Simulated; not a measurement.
**C3H10Si2: a few steps of dynamics**

What does C3H10Si2 do in its first 50 fs with a Nosé-Hoover thermostat, with the temperature set to 300 K?

Computed with an electronic-structure code, Gaussian basis. Level: r2SCAN/def2-SVP with D3(BJ) with three-body dispersion.

## 1. Structure used throughout

An earlier PBE0-D4 in a triple-zeta def2 set relaxation fixed the geometry.

SMILES `C[Si]1([SiH3])CC1`, 15 atoms, charge 0, spin multiplicity 1.

Atoms are counted from 1 here; the program's logs count them from 0.

Bond lengths: C1–Si2 1.869 Å, C1–H6 1.092 Å, C1–H7 1.092 Å, C1–H8 1.092 Å, Si2–Si3 2.319 Å, Si2–C4 1.857 Å, Si2–C5 1.857 Å, Si3–H9 1.489 Å, Si3–H10 1.489 Å, Si3–H11 1.488 Å, C4–C5 1.538 Å, C4–H12 1.085 Å, C4–H13 1.086 Å, C5–H14 1.085 Å, C5–H15 1.086 Å. Angles: Si2–C1–H6 111.2°, Si2–C1–H7 109.7°, Si2–C1–H8 111.2°, H6–C1–H7 108.2°, H6–C1–H8 108.2°, H7–C1–H8 108.3°, C1–Si2–Si3 118.9°, C1–Si2–C4 118.4°, C1–Si2–C5 118.4°, Si3–Si2–C4 116.7°, Si3–Si2–C5 116.7°, C4–Si2–C5 48.9°, Si2–Si3–H9 111.8°, Si2–Si3–H10 111.9°, Si2–Si3–H11 108.2°, H9–Si3–H10 107.7°, H9–Si3–H11 108.6°, H10–Si3–H11 108.6° and more.

## 2. Dynamics

Contents of in.yaml:

```yaml
crystal:
  periodic: [false, false, false]
  atoms:
    - {symbol: C, position_ang: [-2.024099, 0.028917, 0.328195]}
    - {symbol: Si, position_ang: [-0.177231, -0.022928, 0.046293]}
    - {symbol: Si, position_ang: [1.061828, -1.713915, 1.037202]}
    - {symbol: C, position_ang: [0.710891, 1.573037, -0.290770]}
    - {symbol: C, position_ang: [0.496153, 0.689458, -1.531272]}
    - {symbol: H, position_ang: [-2.258923, 0.131451, 1.389944]}
    - {symbol: H, position_ang: [-2.452867, 0.883033, -0.201050]}
    - {symbol: H, position_ang: [-2.505964, -0.879179, -0.040756]}
    - {symbol: H, position_ang: [0.956285, -1.680900, 2.522368]}
    - {symbol: H, position_ang: [0.622764, -3.062314, 0.582230]}
    - {symbol: H, position_ang: [2.489118, -1.526854, 0.658699]}
    - {symbol: H, position_ang: [1.736385, 1.703718, 0.038470]}
    - {symbol: H, position_ang: [0.142804, 2.498043, -0.257063]}
    - {symbol: H, position_ang: [1.386648, 0.264343, -1.982236]}
    - {symbol: H, position_ang: [-0.205793, 1.063391, -2.270854]}
basis:
  gaussian: {orbitals: def2-SVP}
hamiltonian: {xc: {name: r2SCAN}, dispersion: d3bjatm}
md: {timestep: 1 fs, n_steps: 50, ensemble: nvt_nose_hoover, temperature: 300, initial_velocities: maxwell_boltzmann, seed: 720}
```

Run with:

```bash
$ dft run in.yaml --threads 4 --pin off --events-out ev --progress --plain --max-ram 10444MiB
```

Output, shortened:

```text
Functional definition: r2SCAN
  name "r2SCAN"
  cite "Furness, Kaplan, Ning, Perdew & Sun, J. Phys. Chem. Lett. 11, 8208 (2020) doi:10.1021/acs.jpclett.0c02405"
  cite "Furness, Kaplan, Ning, Perdew & Sun, J. Phys. Chem. Lett. 11, 9248 (2020) doi:10.1021/acs.jpclett.0c03077"
  parent r2scan
[...]
1446 factors; their error is unknown
[...]
mean field -19017.79368407 eV, -698.8910271662 hartree, gradient 7.7e-6 eV, S^2 0.000000; 0 other end points of the search recorded, 0 dependent functions left out
[...]
reference -19017.79369637 eV, -698.8910276181 hartree; 28, 28 occupied and 100, 100 virtual orbitals, 1446 factors
md step     0: t =     0.00 fs  T =   300.0 K  F+E_penalty+E_count = -19017.89796717 eV  E_kin = 0.504114 eV  conserved = -19017.39385317 eV  (29 SCF iters)
[...]
md step    12: t =    12.00 fs  T =   128.4 K  F+E_penalty+E_count = -19017.60085701 eV  E_kin = 0.215714 eV  conserved = -19017.38623017 eV  (30 SCF iters)
[...]
md step    24: t =    24.00 fs  T =   150.3 K  F+E_penalty+E_count = -19017.63365118 eV  E_kin = 0.252590 eV  conserved = -19017.38801391 eV  (31 SCF iters)
[...]
md step    36: t =    36.00 fs  T =   245.2 K  F+E_penalty+E_count = -19017.78869282 eV  E_kin = 0.411946 eV  conserved = -19017.39267475 eV  (31 SCF iters)
[...]
md step    48: t =    48.00 fs  T =   130.4 K  F+E_penalty+E_count = -19017.57914634 eV  E_kin = 0.219085 eV  conserved = -19017.38680618 eV  (31 SCF iters)
[...]
Total energy: -19017.63251959 eV, -698.8851044807 hartree
Atom 0 at    -1.978805    -0.033713     0.390047 Å, force    -0.907412    -0.547002     0.229867 eV/Å
Atom 1 at    -0.141590     0.006657     0.027135 Å, force     0.080268    -0.063352     0.026565 eV/Å
Atom 2 at     1.011949    -1.764086     1.055296 Å, force    -1.087240     0.221669    -0.883942 eV/Å
Atom 3 at     0.636723     1.668108    -0.319320 Å, force     1.220284    -0.084463    -0.339678 eV/Å
Atom 4 at     0.582724     0.737570    -1.567179 Å, force    -1.468791     0.099409     0.211930 eV/Å
Atom 5 at    -2.133776     0.458100     1.380796 Å, force    -0.097977    -0.123073    -0.450068 eV/Å
Atom 6 at    -2.685048     0.402131    -0.359818 Å, force     0.559130     0.032298     0.342676 eV/Å
Atom 7 at    -2.318619    -1.101729     0.519068 Å, force     0.307320     0.673270    -0.072262 eV/Å
Atom 8 at     1.095843    -1.821538     2.502646 Å, force    -0.041383     0.113654     0.866121 eV/Å
Atom 9 at     0.244856    -2.991523     0.607318 Å, force     0.400612     0.100446     0.026595 eV/Å
Atom 10 at     2.355820    -1.638743     0.521637 Å, force     0.833859    -0.275437    -0.332332 eV/Å
Atom 11 at     1.695084     1.906784     0.016786 Å, force    -1.232804    -0.045199    -0.219149 eV/Å
Atom 12 at    -0.049560     2.524400    -0.363060 Å, force     0.167645     0.084259     0.122919 eV/Å
Atom 13 at     1.509349     0.306379    -1.891799 Å, force     0.840325    -0.235515    -0.255674 eV/Å
Atom 14 at    -0.094303     0.964186    -2.433137 Å, force     0.426164     0.049036     0.726433 eV/Å
Dipole moment:    -0.141192     0.031455     0.019944 e Å
```

Run time: 87 s. Hardware: 4 threads of AMD EPYC 7R13, shared host.

## 3. The trajectory

One row in 4; energies are counted from the first frame:

```tsv
time (fs)	T (K)	potential (meV)	conserved (meV)	Si3–H11 (Å)
0.0	300	0.0	0.00	1.488
4.0	177	211.9	5.29	1.439
8.0	105	334.7	7.25	1.527
12.0	128	297.1	7.62	1.550
16.0	199	175.6	3.33	1.459
20.0	206	164.9	2.60	1.459
24.0	150	264.3	5.84	1.553
28.0	106	342.1	7.85	1.539
32.0	173	229.8	4.93	1.446
36.0	245	109.3	1.18	1.481
40.0	126	319.1	6.68	1.564
44.0	93	378.7	7.64	1.516
48.0	130	318.8	7.05	1.433
```

Positions (Å) and forces (eV/Å) at 50.0 fs:

```xyz
15

C    -1.979   -0.034    0.390   -0.907   -0.547    0.230
Si   -0.142    0.007    0.027    0.080   -0.063    0.027
Si    1.012   -1.764    1.055   -1.087    0.222   -0.884
C     0.637    1.668   -0.319    1.220   -0.084   -0.340
C     0.583    0.738   -1.567   -1.469    0.099    0.212
H    -2.134    0.458    1.381   -0.098   -0.123   -0.450
H    -2.685    0.402   -0.360    0.559    0.032    0.343
H    -2.319   -1.102    0.519    0.307    0.673   -0.072
H     1.096   -1.822    2.503   -0.041    0.114    0.866
H     0.245   -2.992    0.607    0.401    0.100    0.027
H     2.356   -1.639    0.522    0.834   -0.275   -0.332
H     1.695    1.907    0.017   -1.233   -0.045   -0.219
H    -0.050    2.524   -0.363    0.168    0.084    0.123
H     1.509    0.306   -1.892    0.840   -0.236   -0.256
H    -0.094    0.964   -2.433    0.426    0.049    0.726
```

## 4. Outcome

```
                              quantity                         value
                                length            50 steps of 1.0 fs
     temperature, first and last frame                    300, 163 K
              temperature, second half  mean 149 K, from 84 to 245 K
                swing of the potential                       393 meV
largest change of the conserved energy                      8.46 meV
                      range of Si3–H11              1.433 to 1.566 Å
```

In words: From 300 K at the start the temperature swings between 84 and 300 K: with 15 atoms it has no steady value yet; energy flows between kinetic and potential parts, and any thermostat adds or takes heat. The conserved energy moves by 8.46 meV, 2.2 % of the potential's swing, so the step is short enough for this stretch. Si3–H11 swings most, by 0.13 Å; no bond breaks. A run of 50 fs gives no averages.
